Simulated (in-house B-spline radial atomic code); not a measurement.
# Ac⁺: a fraction of an electron removed from 7s

The exact energy is linear between whole electron numbers. How far does AM05 stray from that for Ac⁺, with charge removed from 7s step by step?

Program: in-house B-spline radial atomic code version 1. Level of theory: scalar-relativistic (spin-free one-electron X2C) AM05, spin-polarised, spherical fractional occupations, Fermi nucleus, basis-set limit. These are calculated values, not measurements, unless marked.

**1. The system**

- element: actinium (Z = 89)
- charge: +1
- electrons: 88
- configuration: [Rn] 7s2
- Hamiltonian: scalar-relativistic (X2C)
- nucleus: Fermi, rms radius 5.670 fm

The outer shells:

[Rn] 7s2
```
[Rn] core
7s [↑↓]
```

Where spins are not typed, each open shell is filled with up spins first.

**2. The start, at fraction 0**

Settings, as recorded:

```ini
Z = 89
electrons = 88.0
configuration = [Rn] 7s2
hamiltonian = x2c
method = am05
spin_polarised = True
nucleus = fermi
rms_radius = 5.669742287528599
mass_number = 227
atomic_mass = 227.027750594
speed_of_light = 137.035999084
```

The program writes no log. Results of the run, from its result record (rounded, main fields):

```text
status: converged
scf [iteration, energy, orbital gradient]:
  - [1, -25695.3604101, 1.27]
  - [2, -25697.5018979, 0.115]
  - [3, -25697.9307654, 0.0406]
  - [4, -25697.9676271, 0.0172]
  - [5, -25697.9703818, 0.00371]
  - [6, -25697.9709747, 0.00121]
  - [7, -25697.971011, 0.000106]
  - [8, -25697.9710112, 3.66e-05]
  - [9, -25697.9710113, 5.59e-06]
  - [10, -25697.9710113, 4.4e-07]
energy [hartree]: {"total": -25697.9710113, "kinetic": 30946.9132647, "nuclear": -65871.4122629, "coulomb": 9669.32249243, "xc": -442.794505489}
orbitals [hartree, bohr; up spins, the down spins are equal]:
  - ["name", "occ", "eps", "<r>", "<r^2>", "<1/r>", "r_max"]
  - ["1s up", 1.0, -3912.6418, 0.013421, 0.00025877, 132.28, 0.0075628]
  - ["2s up", 1.0, -722.39318, 0.059259, 0.0042321, 31.503, 0.050623]
  - ["2p up", 3.0, -611.49844, 0.054843, 0.0037018, 23.69, 0.042213]
  - ["3s up", 1.0, -180.37412, 0.15474, 0.027556, 11.167, 0.14382]
  - ["3p up", 3.0, -149.13675, 0.15771, 0.028972, 9.1292, 0.14503]
  - ["3d up", 5.0, -118.64218, 0.14417, 0.024313, 8.3097, 0.11861]
  - ["4s up", 1.0, -44.985309, 0.33795, 0.12909, 4.6875, 0.3212]
  - ["4p up", 3.0, -34.690768, 0.36136, 0.14849, 3.9561, 0.34036]
  - ["4d up", 5.0, -23.296734, 0.37766, 0.16435, 3.5163, 0.3452]
  - ["5s up", 1.0, -9.8622362, 0.71509, 0.57192, 2.021, 0.67527]
  - ["5p up", 3.0, -6.7254362, 0.80256, 0.72341, 1.701, 0.74707]
  - ["4f up", 7.0, -11.292525, 0.37907, 0.16911, 3.1521, 0.30191]
  - ["5d up", 5.0, -3.1950375, 0.96208, 1.053, 1.374, 0.85859]
  - ["6s up", 1.0, -1.744129, 1.5978, 2.8504, 0.83551, 1.4637]
  - ["6p up", 3.0, -0.99878167, 1.9495, 4.2708, 0.66316, 1.739]
  - ["7s up", 1.0, -0.33837594, 3.9349, 17.263, 0.32114, 3.5517]
sum_r [bohr^k]: {"-1": 776.5962, "1": 53.72833, "2": 87.52912}
```

It took 0.29 s on 1 thread, shared host.

**3. 0.11 electron removed from 7s**

Changes to the settings of step 2:

```diff
@@ -1,4 +1,4 @@
 Z = 89
-electrons = 88.0
-configuration = [Rn] 7s2
+electrons = 87.89
+configuration = [Rn] 7s1.89
 hamiltonian = x2c
```

Results of the run:

```text
status: converged
iterations: 10
energy [hartree]: {"total": -25697.9327158, "kinetic": 30946.8670742, "nuclear": -65868.9829383, "coulomb": 9666.95826444, "xc": -442.775116186}
orbitals [hartree, bohr; first row names the columns]:
  - ["name", "occ", "eps", "<r>"]
  - ["1s up", 1.0, -3912.6689, 0.013421]
  - ["1s down", 1.0, -3912.6689, 0.013421]
  - ["2s up", 1.0, -722.42027, 0.059259]
  - ["2s down", 1.0, -722.42024, 0.059259]
  - ["2p up", 3.0, -611.52552, 0.054843]
  - ["2p down", 3.0, -611.5255, 0.054843]
  - ["3s up", 1.0, -180.40118, 0.15474]
  - ["3s down", 1.0, -180.40116, 0.15474]
  - ["3p up", 3.0, -149.16382, 0.15771]
  - ["3p down", 3.0, -149.1638, 0.15771]
  - ["3d up", 5.0, -118.66924, 0.14417]
  - ["3d down", 5.0, -118.66922, 0.14417]
  - ["4s up", 1.0, -45.012353, 0.33795]
  - ["4s down", 1.0, -45.012323, 0.33795]
  - ["4p up", 3.0, -34.717809, 0.36136]
  - ["4p down", 3.0, -34.717776, 0.36136]
  - ["4d up", 5.0, -23.323773, 0.37766]
  - ["4d down", 5.0, -23.323736, 0.37766]
  - ["5s up", 1.0, -9.8892151, 0.71508]
  - ["5s down", 1.0, -9.8891471, 0.71508]
  - ["5p up", 3.0, -6.7523962, 0.80255]
  - ["5p down", 3.0, -6.7523089, 0.80255]
  - ["4f up", 7.0, -11.319563, 0.37907]
  - ["4f down", 7.0, -11.319526, 0.37907]
  - ["5d up", 5.0, -3.2219599, 0.96206]
  - ["5d down", 5.0, -3.2218232, 0.96206]
  - ["6s up", 1.0, -1.770794, 1.5976]
  - ["6s down", 1.0, -1.7706071, 1.5975]
  - ["6p up", 3.0, -1.025224, 1.9488]
  - ["6p down", 3.0, -1.0247945, 1.9476]
  - ["7s up", 1.0, -0.36097576, 3.9043]
  - ["7s down", 0.89, -0.35791114, 3.9089]
sum_r [bohr^k]: {"-1": 776.5688, "1": 53.23303, "2": 85.09928}
energy_minus_base [hartree]: 0.0382954731
```

It took 0.21 s on 1 thread, shared host.

energy_minus_base is the energy less that of the reference run.

**4. 0.15 electron removed from 7s**

Changes to the settings of step 3:

```diff
@@ -1,4 +1,4 @@
 Z = 89
-electrons = 87.89
-configuration = [Rn] 7s1.89
+electrons = 87.85
+configuration = [Rn] 7s1.85
 hamiltonian = x2c
```

Results of the run:

```text
status: converged
iterations: 10
energy [hartree]: {"total": -25697.9182571, "kinetic": 30946.8496111, "nuclear": -65868.0913237, "coulomb": 9666.09153661, "xc": -442.768081101}
orbitals [hartree, bohr; first row names the columns]:
  - ["name", "occ", "eps", "<r>"]
  - ["1s up", 1.0, -3912.6789, 0.013421]
  - ["1s down", 1.0, -3912.6788, 0.013421]
  - ["2s up", 1.0, -722.4302, 0.059259]
  - ["2s down", 1.0, -722.43017, 0.059259]
  - ["2p up", 3.0, -611.53546, 0.054843]
  - ["2p down", 3.0, -611.53543, 0.054843]
  - ["3s up", 1.0, -180.41111, 0.15474]
  - ["3s down", 1.0, -180.41108, 0.15474]
  - ["3p up", 3.0, -149.17374, 0.15771]
  - ["3p down", 3.0, -149.17372, 0.15771]
  - ["3d up", 5.0, -118.67917, 0.14417]
  - ["3d down", 5.0, -118.67914, 0.14417]
  - ["4s up", 1.0, -45.022275, 0.33795]
  - ["4s down", 1.0, -45.022234, 0.33795]
  - ["4p up", 3.0, -34.72773, 0.36136]
  - ["4p down", 3.0, -34.727685, 0.36136]
  - ["4d up", 5.0, -23.333694, 0.37766]
  - ["4d down", 5.0, -23.333644, 0.37766]
  - ["5s up", 1.0, -9.8991132, 0.71508]
  - ["5s down", 1.0, -9.8990198, 0.71508]
  - ["5p up", 3.0, -6.762287, 0.80255]
  - ["5p down", 3.0, -6.7621672, 0.80254]
  - ["4f up", 7.0, -11.329484, 0.37907]
  - ["4f down", 7.0, -11.329432, 0.37907]
  - ["5d up", 5.0, -3.2318365, 0.96206]
  - ["5d down", 5.0, -3.2316489, 0.96205]
  - ["6s up", 1.0, -1.7805734, 1.5976]
  - ["6s down", 1.0, -1.7803156, 1.5974]
  - ["6p up", 3.0, -1.0349188, 1.9485]
  - ["6p down", 3.0, -1.0343251, 1.9468]
  - ["7s up", 1.0, -0.36924916, 3.8934]
  - ["7s down", 0.85, -0.36502331, 3.8997]
sum_r [bohr^k]: {"-1": 776.5588, "1": 53.05458, "2": 84.23251}
energy_minus_base [hartree]: 0.0527541627
```

Wall time 0.21 s (1 thread, shared host).

**5. 0.34 electron removed from 7s**

Changes to the settings of step 4:

```diff
@@ -1,4 +1,4 @@
 Z = 89
-electrons = 87.85
-configuration = [Rn] 7s1.85
+electrons = 87.66
+configuration = [Rn] 7s1.66
 hamiltonian = x2c
```

Results of the run:

```text
status: converged
iterations: 10
energy [hartree]: {"total": -25697.8456905, "kinetic": 30946.7617577, "nuclear": -65863.7975594, "coulomb": 9661.92495482, "xc": -442.734843662}
orbitals [hartree, bohr; first row names the columns]:
  - ["name", "occ", "eps", "<r>"]
  - ["1s up", 1.0, -3912.7269, 0.013421]
  - ["1s down", 1.0, -3912.7267, 0.013421]
  - ["2s up", 1.0, -722.47804, 0.059259]
  - ["2s down", 1.0, -722.47797, 0.059259]
  - ["2p up", 3.0, -611.58329, 0.054843]
  - ["2p down", 3.0, -611.58323, 0.054843]
  - ["3s up", 1.0, -180.45891, 0.15474]
  - ["3s down", 1.0, -180.45884, 0.15474]
  - ["3p up", 3.0, -149.22154, 0.15771]
  - ["3p down", 3.0, -149.22148, 0.15771]
  - ["3d up", 5.0, -118.72697, 0.14417]
  - ["3d down", 5.0, -118.72691, 0.14417]
  - ["4s up", 1.0, -45.070037, 0.33795]
  - ["4s down", 1.0, -45.069941, 0.33795]
  - ["4p up", 3.0, -34.775487, 0.36136]
  - ["4p down", 3.0, -34.775382, 0.36136]
  - ["4d up", 5.0, -23.381447, 0.37766]
  - ["4d down", 5.0, -23.381329, 0.37765]
  - ["5s up", 1.0, -9.9467513, 0.71508]
  - ["5s down", 1.0, -9.9465333, 0.71507]
  - ["5p up", 3.0, -6.8098888, 0.80254]
  - ["5p down", 3.0, -6.8096086, 0.80253]
  - ["4f up", 7.0, -11.377235, 0.37907]
  - ["4f down", 7.0, -11.377114, 0.37907]
  - ["5d up", 5.0, -3.2793657, 0.96202]
  - ["5d down", 5.0, -3.2789274, 0.96199]
  - ["6s up", 1.0, -1.8276151, 1.5973]
  - ["6s down", 1.0, -1.8269961, 1.5968]
  - ["6p up", 3.0, -1.0815327, 1.9471]
  - ["6p down", 3.0, -1.0800915, 1.9432]
  - ["7s up", 1.0, -0.40893354, 3.8434]
  - ["7s down", 0.66, -0.39884294, 3.8565]
sum_r [bohr^k]: {"-1": 776.5104, "1": 52.21852, "2": 80.22996}
energy_minus_base [hartree]: 0.125320759
```

It took 0.21 s on 1 thread, shared host.

**6. 0.44 electron removed from 7s**

Changes to the settings of step 5:

```diff
@@ -1,4 +1,4 @@
 Z = 89
-electrons = 87.66
-configuration = [Rn] 7s1.66
+electrons = 87.56
+configuration = [Rn] 7s1.56
 hamiltonian = x2c
```

Results of the run:

```text
status: converged
iterations: 10
energy [hartree]: {"total": -25697.8049155, "kinetic": 30946.7122539, "nuclear": -65861.4996163, "coulomb": 9659.69995859, "xc": -442.717511657}
orbitals [hartree, bohr; first row names the columns]:
  - ["name", "occ", "eps", "<r>"]
  - ["1s up", 1.0, -3912.7525, 0.013421]
  - ["1s down", 1.0, -3912.7523, 0.013421]
  - ["2s up", 1.0, -722.50363, 0.059259]
  - ["2s down", 1.0, -722.50353, 0.059259]
  - ["2p up", 3.0, -611.60887, 0.054843]
  - ["2p down", 3.0, -611.60879, 0.054843]
  - ["3s up", 1.0, -180.48448, 0.15474]
  - ["3s down", 1.0, -180.48439, 0.15474]
  - ["3p up", 3.0, -149.24711, 0.15771]
  - ["3p down", 3.0, -149.24702, 0.15771]
  - ["3d up", 5.0, -118.75253, 0.14417]
  - ["3d down", 5.0, -118.75245, 0.14417]
  - ["4s up", 1.0, -45.095583, 0.33795]
  - ["4s down", 1.0, -45.095458, 0.33795]
  - ["4p up", 3.0, -34.801031, 0.36136]
  - ["4p down", 3.0, -34.800892, 0.36136]
  - ["4d up", 5.0, -23.406988, 0.37765]
  - ["4d down", 5.0, -23.406834, 0.37765]
  - ["5s up", 1.0, -9.9722278, 0.71508]
  - ["5s down", 1.0, -9.9719413, 0.71507]
  - ["5p up", 3.0, -6.8353446, 0.80254]
  - ["5p down", 3.0, -6.8349763, 0.80252]
  - ["4f up", 7.0, -11.402775, 0.37907]
  - ["4f down", 7.0, -11.402617, 0.37907]
  - ["5d up", 5.0, -3.3047803, 0.96201]
  - ["5d down", 5.0, -3.3042041, 0.96197]
  - ["6s up", 1.0, -1.8527564, 1.5971]
  - ["6s down", 1.0, -1.8519289, 1.5964]
  - ["6p up", 3.0, -1.1064316, 1.9463]
  - ["6p down", 3.0, -1.1044936, 1.9411]
  - ["7s up", 1.0, -0.43006469, 3.8181]
  - ["7s down", 0.56, -0.4166581, 3.8344]
sum_r [bohr^k]: {"-1": 776.4845, "1": 51.78581, "2": 78.19498}
energy_minus_base [hartree]: 0.166095763
```

Wall time 0.21 s (1 thread, shared host).

**7. 0.5 electron removed from 7s**

Changes to the settings of step 6:

```diff
@@ -1,4 +1,4 @@
 Z = 89
-electrons = 87.56
-configuration = [Rn] 7s1.56
+electrons = 87.5
+configuration = [Rn] 7s1.5
 hamiltonian = x2c
```

Results of the run:

```text
status: converged
iterations: 10
energy [hartree]: {"total": -25697.7795952, "kinetic": 30946.681468, "nuclear": -65860.1085157, "coulomb": 9658.35463281, "xc": -442.707180298}
orbitals [hartree, bohr; first row names the columns]:
  - ["name", "occ", "eps", "<r>"]
  - ["1s up", 1.0, -3912.7681, 0.013421]
  - ["1s down", 1.0, -3912.7678, 0.013421]
  - ["2s up", 1.0, -722.51912, 0.059259]
  - ["2s down", 1.0, -722.519, 0.059259]
  - ["2p up", 3.0, -611.62435, 0.054843]
  - ["2p down", 3.0, -611.62426, 0.054843]
  - ["3s up", 1.0, -180.49995, 0.15474]
  - ["3s down", 1.0, -180.49985, 0.15474]
  - ["3p up", 3.0, -149.26258, 0.15771]
  - ["3p down", 3.0, -149.26248, 0.15771]
  - ["3d up", 5.0, -118.76801, 0.14417]
  - ["3d down", 5.0, -118.76791, 0.14417]
  - ["4s up", 1.0, -45.111043, 0.33795]
  - ["4s down", 1.0, -45.110899, 0.33795]
  - ["4p up", 3.0, -34.816489, 0.36136]
  - ["4p down", 3.0, -34.81633, 0.36136]
  - ["4d up", 5.0, -23.422445, 0.37765]
  - ["4d down", 5.0, -23.422268, 0.37765]
  - ["5s up", 1.0, -9.9876444, 0.71508]
  - ["5s down", 1.0, -9.9873157, 0.71507]
  - ["5p up", 3.0, -6.8507483, 0.80254]
  - ["5p down", 3.0, -6.8503257, 0.80251]
  - ["4f up", 7.0, -11.418231, 0.37907]
  - ["4f down", 7.0, -11.41805, 0.37907]
  - ["5d up", 5.0, -3.3201583, 0.96199]
  - ["5d down", 5.0, -3.3194974, 0.96195]
  - ["6s up", 1.0, -1.867965, 1.597]
  - ["6s down", 1.0, -1.8670054, 1.5962]
  - ["6p up", 3.0, -1.121489, 1.9458]
  - ["6p down", 3.0, -1.1192339, 1.9398]
  - ["7s up", 1.0, -0.44281992, 3.8032]
  - ["7s down", 0.5, -0.42735284, 3.8214]
sum_r [bohr^k]: {"-1": 776.4688, "1": 51.52849, "2": 76.99627}
energy_minus_base [hartree]: 0.191416081
```

Run time: 0.21 s. Hardware: 1 thread, shared host.

(Part 1 of 2 ends here.)
